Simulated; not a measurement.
# MoAuS3: a trial structure relaxed

Aim: relax a trial structure of MoAuS3 and see where it ends.

Method: DFT PBE, scalar-relativistic, plane waves, PAW.

## 1. The structure to begin with

Symmetry: Pm-3m, No. 221, cubic system. The conventional cell has a = 5.178 Å, b = 5.178 Å, c = 5.178 Å, α = 90.00°, β = 90.00°, γ = 90.00°. Around Mo (site symmetry m-3m) lie 12 S at 3.66 Å. S (site symmetry 4/mmm) is surrounded by 2 Au at 2.59 Å and 4 Mo at 3.66 Å. Around Au (site symmetry m-3m) lie 6 S at 2.59 Å.

As a file:

```cif
data_structure
_symmetry_space_group_name_H-M 'P 1'
_symmetry_Int_Tables_number 1
_cell_length_a 5.1779
_cell_length_b 5.1779
_cell_length_c 5.1779
_cell_angle_alpha 90.000
_cell_angle_beta 90.000
_cell_angle_gamma 90.000
_cell_volume 138.83
loop_
_atom_site_label
_atom_site_type_symbol
_atom_site_fract_x
_atom_site_fract_y
_atom_site_fract_z
_atom_site_occupancy
Mo1 Mo 0.00000 0.00000 0.00000 1
S1 S 0.00000 0.50000 0.50000 1
S2 S 0.50000 0.00000 0.50000 1
S3 S 0.50000 0.50000 0.00000 1
Au1 Au 0.50000 0.50000 0.50000 1
```

Recipe of the guess: species swapped into a database cell of Ca3SbP (Pm-3m, No. 221), with S on the Ca sites, Mo on the Sb sites and Au on the P sites. The dimensions are guesses.

## 2. The guess as it stands, on a coarse mesh

The input, input.yaml:

```yaml
crystal:
  lattice:
    - [5.17793454, 0.0, 0.0]
    - [0.0, 5.17793454, 0.0]
    - [0.0, 0.0, 5.17793454]
  atoms:
    - { symbol: Mo, position: [0.0, 0.0, 0.0], spin: 1.0 }
    - { symbol: S, position: [0.0, 0.5, 0.5] }
    - { symbol: S, position: [0.5, 0.0, 0.5] }
    - { symbol: S, position: [0.5, 0.5, 0.0] }
    - { symbol: Au, position: [0.5, 0.5, 0.5] }
basis:
  ecutwfc: 420
kpoints:
  mp_grid: { grid: [4, 4, 4] }
hamiltonian:
  xc: pbe
scf:
  occupations: { method: gaussian, width: 0.1 }
  lower_state_search: "off"
output:
  forces: true
  stress: true
  eigenvalues: true
  populations: true
magnetization:
  spin_polarized: true
```

Run with:

```
dft run input.yaml --threads 1 --pin off --max-ram 2048MiB --backend cpu --events-out ev --progress --plain --runs-dir out
```

Standard output (excerpt; [...] marks lines left out):

```text
Warning: RAYON_NUM_THREADS=1 ignored (pool sized by the plan → 1); use --threads N
[...]
Pseudopotentials: kind: paw
Pseudopotential: Mo, paw, valence charge 14, recommended cutoff 420 eV (normal), Mo.paw
Pseudopotential: S, paw, valence charge 6, recommended cutoff 420 eV (normal), S.paw
Pseudopotential: Au, paw, valence charge 19, recommended cutoff 420 eV (normal), Au.paw
Functional definition: PBE
[...]
Crystal: 5 atoms, lattice volume = 138.826 Å³
Basis set: ecut = 420 eV, 2721 PW (Γ), exchange–correlation on 72×72×72 points (8 copies of the dense FFT grid, shifted against one another)
Bands: 32, of which v1, the nominal top of the filled ones, is band 26 counted from 1 (25 counted from 0)
Symmetry: 48 space group operations
Space group: Pm-3m (ITA 221), of the structure as read, at distance tolerance 5.2e-5 Å
Magnetic group: BNS 221.92 (UNI 1594), of the structure as read, at distance tolerance 5.2e-5 Å
k-points: 10 of 64
[...]
Starting moments: Σ|m| = 1 μB on 1 of 5 sites
[...]
SCF iter   1: F=—  HF=-20808.967949 eV  |F-HF|=—  |Δ(HF+E_count)|=         —  Δρ=5.48e-2 (↑5.48e-2 ↓5.46e-2)  dr2=5.57e1  dr2_m=6.62e-2  M=1.391 μB ∫|m|=1.419 μB  β_m=1.00  ethr=3.10e-3  ⟨swp⟩=6.0  Hψ=5580  notcnv=0  defer=8
[...]
spin=Collinear: Kerker preconditioning applied to the charge; magnetization (m = ρ↑ − ρ↓) channel mixes plain (no charge-response kernel on spin).
[...]
SCF converged after 13 iterations
Magnetization: 3.4217 μB (27.2108 up, 23.7892 down)
Absolute magnetization: 5.4147 μB (∫|ρ↑−ρ↓|, with the PAW one-centre terms)
Spin contamination: 0.8089 ħ² per cell (⟨S²⟩ above its minimum at these occupations)
Per-site moments (μB) at R_I (Å): [(4.021964692319854, 1.5103079581317942), (-0.253110647107715, 1.067948998875), (-0.25311064710771497, 1.067948998875), (-0.2531106471077151, 1.067948998875), (0.02800195370064924, 1.067948998875)]
Free energy (F): -20804.800355 eV
[...]
E sigma→0 (E₀):  -20804.784156 eV
Entropy (-TS):   -0.032397 eV (-6.479 meV/atom)
Fermi energy:    5.677147 eV
[...]
--- Forces (eV/Å), atoms counted from 1 ---
  atom   1  Mo    -0.00000000     0.00000000    -0.00000000
  atom   2  S      0.00000000     0.00000000     0.00000000
  atom   3  S      0.00000000    -0.00000000     0.00000000
  atom   4  S      0.00000000    -0.00000000     0.00000000
  atom   5  Au     0.00000000     0.00000000     0.00000000
[...]
--- Stress (GPa, compression-positive) ---
       -9.669002       0.000000       0.000000
        0.000000      -9.669002       0.000000
        0.000000       0.000000      -9.669002
  P = ⅓ Tr σ = -9.6690 GPa (-96.690 kbar)
--- Band table (eV; the first three rows and the last of 20) ---
[...]
--- Löwdin populations: 5 sites ---
  site symbol       q [e]    m [muB]
     0     Mo     13.1612     4.3705
     1      S      6.4665    -0.3443
     2      S      6.4665    -0.3443
     3      S      6.4665    -0.3443
     4     Au     18.1814     0.0308
  spilling = 0.005054 (of n_electrons = 51.000000)
```

Run time: 9.7 s. Hardware: 1 thread of Arm Neoverse V1, shared host; peak memory 0.42 GiB.

Site by site:

| atom | moment in the atom's sphere (μB) | Löwdin electrons |
| --- | --- | --- |
| Mo1 | 4.02 | 13.16 |
| S2 | -0.25 | 6.47 |
| S3 | -0.25 | 6.47 |
| S4 | -0.25 | 6.47 |
| Au5 | 0.03 | 18.18 |

The Löwdin counts miss 0.26 of the 51 electrons, which the atomic orbitals do not span, so they are no charges.

From the probe: pressure -9.7 GPa, largest force 0.00 eV/Å, gap on this mesh none (metal). A guess like this is first relaxed loosely on the coarse mesh.

## 3. Coarse relaxation

input.yaml: that of step 2 with these lines changed.

```diff
@@ -27 +27,6 @@
   spin_polarized: true
+relax:
+  adjacent_minimum: "off"
+  f_tol: 0.04
+  max_steps: 70
+  cell: { stress_tol: 0.4 }
```

Run with:

```
dft run input.yaml --threads 1 --pin off --max-ram 2048MiB --backend cpu --events-out ev --progress --plain --runs-dir out
```

Standard output:

```text
Warning: RAYON_NUM_THREADS=1 ignored (pool sized by the plan → 1); use --threads N
Engine: dft, aarch64-unknown-linux-gnu
Pseudopotentials: kind: paw
Pseudopotential: Mo, paw, valence charge 14, recommended cutoff 420 eV (normal), Mo.paw
Pseudopotential: S, paw, valence charge 6, recommended cutoff 420 eV (normal), S.paw
Pseudopotential: Au, paw, valence charge 19, recommended cutoff 420 eV (normal), Au.paw
Functional definition: PBE
  parameter kappa = 0.804
  parameter beta = 0.06672455060314922
  exchange = pbe_x(kappa = kappa, mu = beta*pi^2/3)
  correlation = pbe_c(beta = beta)
Crystal: 5 atoms, lattice volume = 138.826 Å³
Basis set: ecut = 420 eV, 2721 PW (Γ), exchange–correlation on 72×72×72 points (8 copies of the dense FFT grid, shifted against one another)
Bands: 32, of which v1, the nominal top of the filled ones, is band 26 counted from 1 (25 counted from 0)
Symmetry: 48 space group operations
Space group: Pm-3m (ITA 221), of the structure as read, at distance tolerance 5.2e-5 Å
Magnetic group: BNS 221.92 (UNI 1594), of the structure as read, at distance tolerance 5.2e-5 Å
k-points: 10 of 64
Non-local potential: Mo, projectors of the file, l = 0: 3, l = 1: 2, l = 2: 2, l = 3: 1
Non-local potential: S, projectors of the file, l = 0: 2, l = 1: 2, l = 2: 2
Non-local potential: Au, projectors of the file, l = 0: 3, l = 1: 2, l = 2: 2, l = 3: 1
PAW form: soft (Blöchl's): semilocal exchange-correlation on the pseudo side does not see the compensation charge
PAW one-centre angular grid: Mo, 590 points (default); XC on 64 Gauss nodes
PAW one-centre angular grid: S, 110 points (default); XC on 64 Gauss nodes
PAW one-centre angular grid: Au, 590 points (default); XC on 64 Gauss nodes
Initial density: superposition of atomic densities (chi_scale 0.1, normalization cell)
Starting moments: Σ|m| = 1 μB on 1 of 5 sites
Initial wavefunctions: pseudopotential atomic-orbital guess
Functional: x = pbe(κ = 0.804, μ = 0.2195149727645171), c = pbe(β = 0.06672455060314922)
SCF iter   1: F=—  HF=-20808.967949 eV  |F-HF|=—  |Δ(HF+E_count)|=         —  Δρ=5.48e-2 (↑5.48e-2 ↓5.46e-2)  dr2=5.57e1  dr2_m=6.62e-2  M=1.391 μB ∫|m|=1.419 μB  β_m=1.00  ethr=3.10e-3  ⟨swp⟩=6.0  Hψ=5580  notcnv=0  defer=8
automatic band count: the SCF goes on with 38 bands, as 32 were too few: the levels above may hold too much charge
preconditioner: auto → Kerker (q_TF=auto, 2.309 Å⁻¹)  [metal: Δε(μ)=0.034 eV  Ē_g=8.527 eV  σ=0.100 eV  W_gap=0.19  n_scr=26 (ndim 8)  ℏωp=18.6 eV  f_vac=0.001  D(μ)=10.31/eV (n_scr^D=122)]
spin=Collinear: Kerker preconditioning applied to the charge; magnetization (m = ρ↑ − ρ↓) channel mixes plain (no charge-response kernel on spin).
SCF iter   2: F=—  HF=-20804.850774 eV  |F-HF|=—  |Δ(HF+E_count)|=    4.12e0  Δρ=5.02e-2 (↑5.02e-2 ↓3.53e-2)  dr2=7.94e0  dr2_m=1.40e0  M=3.469 μB ∫|m|=3.577 μB  β_m=1.00  ethr=3.10e-3  ⟨swp⟩=3.1  Hψ=1665  notcnv=0  defer=76
SCF iter   3: F=—  HF=-20804.806097 eV  |F-HF|=—  |Δ(HF+E_count)|=   4.47e-2  Δρ=1.90e-2 (↑1.90e-2 ↓1.64e-2)  dr2=1.90e0  dr2_m=1.34e-1  M=3.577 μB ∫|m|=4.652 μB  β_m=1.00  ethr=3.10e-3  ⟨swp⟩=2.4  Hψ=1276  notcnv=0  defer=81
SCF iter   4: F=—  HF=-20804.667453 eV  |F-HF|=—  |Δ(HF+E_count)|=   1.39e-1  Δρ=7.15e-3 (↑6.64e-3 ↓7.15e-3)  dr2=1.95e-1  dr2_m=1.13e-2  M=3.532 μB ∫|m|=5.014 μB  β_m=1.00  ethr=3.10e-3  ⟨swp⟩=2.1  Hψ=1197  notcnv=0  defer=83
SCF iter   5: F=—  HF=-20804.723932 eV  |F-HF|=—  |Δ(HF+E_count)|=   5.65e-2  Δρ=2.35e-3 (↑2.13e-3 ↓2.35e-3)  dr2=3.44e-2  dr2_m=2.07e-3  M=3.466 μB ∫|m|=5.172 μB  β_m=0.30  ethr=3.82e-4  ⟨swp⟩=2.0  Hψ=1502  notcnv=0  defer=86
Mixer restart at iter 5: flushing history
spin-set hold released at iteration 5 (site moments contracting): the magnetisation degrees of freedom join the quasi-Newton model from the next iteration; the mixer history was flushed
SCF iter   6: F=—  HF=-20804.756877 eV  |F-HF|=—  |Δ(HF+E_count)|=   3.29e-2  Δρ=2.08e-3 (↑2.08e-3 ↓1.87e-3)  dr2=1.58e-2  dr2_m=2.21e-3  M=3.479 μB ∫|m|=5.243 μB  β_m=0.65  ethr=6.75e-5  ⟨swp⟩=1.0  Hψ=673  notcnv=0  defer=86
SCF iter   7: F=—  HF=-20804.798058 eV  |F-HF|=—  |Δ(HF+E_count)|=   4.12e-2  Δρ=1.60e-3 (↑1.60e-3 ↓1.06e-3)  dr2=1.82e-2  dr2_m=8.40e-4  M=3.418 μB ∫|m|=5.296 μB  β_m=0.61  ethr=3.09e-5  ⟨swp⟩=2.5  Hψ=1127  notcnv=0  defer=86
SCF iter   8: F=—  HF=-20804.799217 eV  |F-HF|=—  |Δ(HF+E_count)|=   1.16e-3  Δρ=4.94e-4 (↑4.94e-4 ↓3.89e-4)  dr2=4.62e-4  dr2_m=1.53e-4  M=3.439 μB ∫|m|=5.377 μB  β_m=0.80  ethr=3.09e-5  ⟨swp⟩=1.4  Hψ=713  notcnv=0  defer=86
SCF iter   9: F=—  HF=-20804.800238 eV  |F-HF|=—  |Δ(HF+E_count)|=   1.02e-3  Δρ=2.30e-4 (↑2.30e-4 ↓1.82e-4)  dr2=2.04e-4  dr2_m=2.02e-5  M=3.424 μB ∫|m|=5.405 μB  β_m=0.72  ethr=9.07e-7  ⟨swp⟩=2.0  Hψ=1024  notcnv=0  defer=86
SCF iter  10: F=—  HF=-20804.800288 eV  |F-HF|=—  |Δ(HF+E_count)|=   5.00e-5  Δρ=5.92e-5 (↑5.92e-5 ↓5.13e-5)  dr2=1.09e-5  dr2_m=1.89e-6  M=3.423 μB ∫|m|=5.413 μB  β_m=0.86  ethr=3.99e-7  ⟨swp⟩=2.4  Hψ=1032  notcnv=0  defer=86
SCF iter  11: F=—  HF=-20804.800350 eV  |F-HF|=—  |Δ(HF+E_count)|=   6.26e-5  Δρ=2.18e-5 (↑2.18e-5 ↓2.03e-5)  dr2=2.68e-6  dr2_m=1.68e-7  M=3.422 μB ∫|m|=5.415 μB  β_m=0.93  ethr=2.14e-8  ⟨swp⟩=2.0  Hψ=974  notcnv=0  defer=86
SCF iter  12: F=—  HF=-20804.800354 eV  |F-HF|=—  |Δ(HF+E_count)|=   3.95e-6  Δρ=7.11e-6 (↑7.11e-6 ↓5.04e-6)  dr2=4.44e-7  dr2_m=1.20e-8  M=3.422 μB ∫|m|=5.415 μB  β_m=0.96  ethr=5.25e-9  ⟨swp⟩=2.0  Hψ=962  notcnv=0  defer=86
SCF iter  13: F=-20804.800355 eV  HF=-20804.800355 eV  |F-HF|=5.94e-9  |Δ(HF+E_count)|=   3.26e-7  Δρ=1.95e-6 (↑1.95e-6 ↓1.33e-6)  dr2=2.43e-8  dr2_m=1.21e-9  M=3.422 μB ∫|m|=5.415 μB  ethr=1.96e-10  ⟨swp⟩=11.2  Hψ=3534  notcnv=0
SCF 1 converged in 13 iterations: F = -20804.800355 eV  dr2 = 2.43e-8
relax step   1: F+E_penalty+E_count = -20804.80035466 eV  Δ(F+E_penalty+E_count) = +0.000e0 eV  max|allowed force component| = 8.336e-30 eV/Å  Δτ_max = 0.0000 Å  P = -9.669 GPa  Ω = 138.826 Å³  (13 SCF iters, dr2 threshold 1.00e-7 eV, accepted)
[... 22 lines left out ...]
relax step   2: F+E_penalty+E_count = -20805.76758768 eV  Δ(F+E_penalty+E_count) = -9.672e-1 eV  max|allowed force component| = 2.582e-29 eV/Å  Δτ_max = 0.0000 Å  P = -5.464 GPa  Ω = 119.496 Å³  energy of the carried Pulay correction = +2.077e-3 eV  (10 SCF iters, dr2 threshold 5.00e-7 eV, accepted)
[... 18 lines left out ...]
relax step   3: F+E_penalty+E_count = -20805.85767163 eV  Δ(F+E_penalty+E_count) = -9.008e-2 eV  max|allowed force component| = 1.033e-29 eV/Å  Δτ_max = 0.0000 Å  P = +5.571 GPa  Ω = 102.050 Å³  energy of the carried Pulay correction = +4.240e-3 eV  (10 SCF iters, dr2 threshold 5.00e-7 eV, accepted)
[... 18 lines left out ...]
relax step   4: F+E_penalty+E_count = -20805.96439887 eV  Δ(F+E_penalty+E_count) = -1.067e-1 eV  max|allowed force component| = 1.026e-29 eV/Å  Δτ_max = 0.0000 Å  P = -0.860 GPa  Ω = 110.170 Å³  energy of the carried Pulay correction = +3.195e-3 eV  (10 SCF iters, dr2 threshold 5.00e-7 eV, accepted)
[... 14 lines left out ...]
relax step   5: F+E_penalty+E_count = -20805.96811739 eV  Δ(F+E_penalty+E_count) = -3.719e-3 eV  max|allowed force component| = 4.021e-29 eV/Å  Δτ_max = 0.0000 Å  P = -0.016 GPa  Ω = 108.882 Å³  energy of the carried Pulay correction = +3.356e-3 eV  (7 SCF iters, dr2 threshold 5.00e-7 eV, accepted)
[... 12 lines left out ...]
relax step   6: F+E_penalty+E_count = -20805.96481970 eV  Δ(F+E_penalty+E_count) = +3.298e-3 eV  max|allowed force component| = 6.850e-30 eV/Å  Δτ_max = 0.0000 Å  P = -0.021 GPa  Ω = 108.882 Å³  stress off target by 2.09e-2 GPa  SCF on the basis re-selected at this cell (its energy is not comparable with the rows above)  (6 SCF iters)
basis re-selected at this cell: Δ(F+E_penalty+E_count) = +3.298e-3 eV, ΔP = -0.005 GPa vs the last step (what re-selecting the basis moved, of the pressure what is left beyond the Pulay correction that the steps carried, after the strain that the cell walked since its last selection, with what the two solves' SCF thresholds leave and, on support functions, any second-order correction that the steps lacked; it is no measure of the basis error at this ecutwfc). The dense FFT grid was sized anew with the basis: this SCF ran on 32×32×32 points, the steps before it on 36×36×36, so part of this shift can come from that change (see relax.cell in the input reference). This SCF's stress stands 2.09e-2 GPa from its target on what of the cell is left free (relax.cell.stress_tol is 4.00e-1 GPa) and its largest allowed force component is 6.85e-30 eV/Å (relax.f_tol is 4.00e-2 eV/Å): within both
SCF converged after 6 iterations
Magnetization: 3.5298 μB (27.2649 up, 23.7351 down)
Absolute magnetization: 4.6000 μB (∫|ρ↑−ρ↓|, with the PAW one-centre terms)
Spin contamination: 0.4069 ħ² per cell (⟨S²⟩ above its minimum at these occupations)
Per-site moments (μB) at R_I (Å): [(3.6021535014214123, 1.3928197933787623), (-0.12667333937178227, 0.9848723208689688), (-0.126673339371782, 0.9848723208689688), (-0.12667333937178216, 0.9848723208689688), (0.017999037281530274, 0.9848723208689688)]
Free energy (F): -20805.964820 eV
Harris-Foulkes:  -20805.964820 eV  (|F-HF|=9.46e-11)
Internal energy: -20805.946256 eV  (E = F + TS)
E sigma→0 (E₀):  -20805.955538 eV
Entropy (-TS):   -0.018564 eV (-3.713 meV/atom)
Fermi energy:    9.125116 eV
--- Per-component energies (eV) ---
  E_band       = -613.242230
  E_kinetic    = 1357.240295
  E_local      = -4691.328505  (includes V_loc(G=0)·N_el)
  E_nonlocal   = 307.779410
  E_hartree    = 1846.134883
  E_xc         = -696.881800
  E_vxc        = -758.537332  (∫ρ·V_xc dr)
  E_paw        = -14709.441844  (= ΣΔE_a)
  E_vpaw       = -520.668327  (= ΣTr[D̂ρ^β])
  E_aug_tail   = 0.001430  (compensation charges beyond the density's cutoff)
  E_ewald      = -4219.450125
  E_smearing   = -0.018564  (= −TS)
  E_closure    = 0.000000  (closes the sum)
  Σ components = -20805.964820   (vs F -20805.964820, Δ=0.00e0)
--- Forces (eV/Å), atoms counted from 1 ---
  atom   1  Mo    -0.00000000    -0.00000000     0.00000000
  atom   2  S      0.00000000    -0.00000000    -0.00000000
  atom   3  S      0.00000000     0.00000000     0.00000000
  atom   4  S      0.00000000     0.00000000     0.00000000
  atom   5  Au     0.00000000     0.00000000    -0.00000000
  max |Σ_I F_I| component: 7.82e-30 eV/Å
--- Stress (GPa, compression-positive) ---
       -0.020893       0.000000      -0.000000
        0.000000      -0.020893       0.000000
       -0.000000       0.000000      -0.020893
  P = ⅓ Tr σ = -0.0209 GPa (-0.209 kbar)
--- Band table (eV; the first three rows and the last of 20) ---
  k-point 0 ↑: bands = ["-97.9615", "-52.8777", "-49.3951", "-49.3951", "-49.3951", "-27.0509", "-27.0509", "-27.0509", "-5.0782", "-3.4623", "-3.4623", "3.5502", "3.5502", "3.5502", "4.3287", "4.3287", "4.3287", "4.9409", "4.9409", "7.7560", "7.7560", "7.7560", "7.8648", "7.8648", "8.0061", "8.0061", "8.0061", "8.0730", "8.0730", "8.0730", "8.5414", "11.1159", "16.3133", "16.3133", "17.7382", "17.7382", "17.7382", "17.8158"]
[... 3 lines left out ...]
--- Relaxed structure (5 steps of the walk, 5 accepted, 1 SCFs on fresh bases) ---
  F+E_penalty+E_count = -20805.96481970 eV   max|allowed force component| = 6.850e-30 eV/Å   (the final SCF, on the basis selected at the relaxed cell)
  cell:  # Å, volume = 108.8825 Å³
    - [4.775138525425303, 1.0281657255192277e-33, -5.7777898331617076e-34]
    - [2.0553283625257533e-33, 4.775138525425303, 0.0]
    - [-1.0913603018194335e-33, 0.0, 4.775138525425303]
  atoms:
    - { symbol: Mo, position: [1.255329419878087e-35, 6.5866049810248095e-37, -1.549789407184457e-37] }
    - { symbol: S, position: [-6.819073392033677e-36, 0.5, 0.5] }
    - { symbol: S, position: [0.5, 2.5958972571903524e-36, 0.5] }
    - { symbol: S, position: [0.5, 0.5, 2.9445998738118512e-36] }
    - { symbol: Au, position: [0.5, 0.5, 0.5] }
--- Löwdin populations: 5 sites ---
  site symbol       q [e]    m [muB]
     0     Mo     13.2140     4.0124
     1      S      6.4722    -0.1854
     2      S      6.4722    -0.1854
     3      S      6.4722    -0.1854
     4     Au     18.0515     0.0207
  spilling = 0.006232 (of n_electrons = 51.000000)
```

Wall time 44 s (1 thread of Arm Neoverse V1, shared host); peak memory 0.45 GiB.

Step by step:

| step | energy from step 1 (eV/cell) | largest force component (eV/Å) | pressure (GPa) | volume (Å³) |
| --- | --- | --- | --- | --- |
| 1 | 0.0000 | 0.0000 | -9.67 | 138.83 |
| 2 | -0.9672 | 0.0000 | -5.46 | 119.50 |
| 3 | -1.0573 | 0.0000 | 5.57 | 102.05 |
| 4 | -1.1640 | 0.0000 | -0.86 | 110.17 |
| 5 | -1.1678 | 0.0000 | -0.02 | 108.88 |
| 6 | -1.1645 | 0.0000 | -0.02 | 108.88 |

Step 1 is the start. Step 6 repeats the geometry before it on a plane-wave basis chosen anew for that cell, so its energy need not be comparable with the rows above.

|  | before | after | change |
| --- | --- | --- | --- |
| a (Å) | 5.178 | 4.775 | -7.8 % |
| b (Å) | 5.178 | 4.775 | -7.8 % |
| c (Å) | 5.178 | 4.775 | -7.8 % |
| volume (Å³/atom) | 27.77 | 21.78 | -21.6 % |
| shortest distance (Å) | 2.589 | 2.388 | -7.8 % |
| space group (0.01 Å) | Pm-3m | Pm-3m | same |

Forces and stress were held to the start's 48 operations: a distortion of lower symmetry was not tested.

Per atom:

| atom | moment in the atom's sphere (μB) | Löwdin electrons |
| --- | --- | --- |
| Mo1 | 3.60 | 13.21 |
| S2 | -0.13 | 6.47 |
| S3 | -0.13 | 6.47 |
| S4 | -0.13 | 6.47 |
| Au5 | 0.02 | 18.05 |

The Löwdin counts miss 0.32 of the 51 electrons, which the atomic orbitals do not span, so they are no charges.

(Part 1 of 2 ends here.)
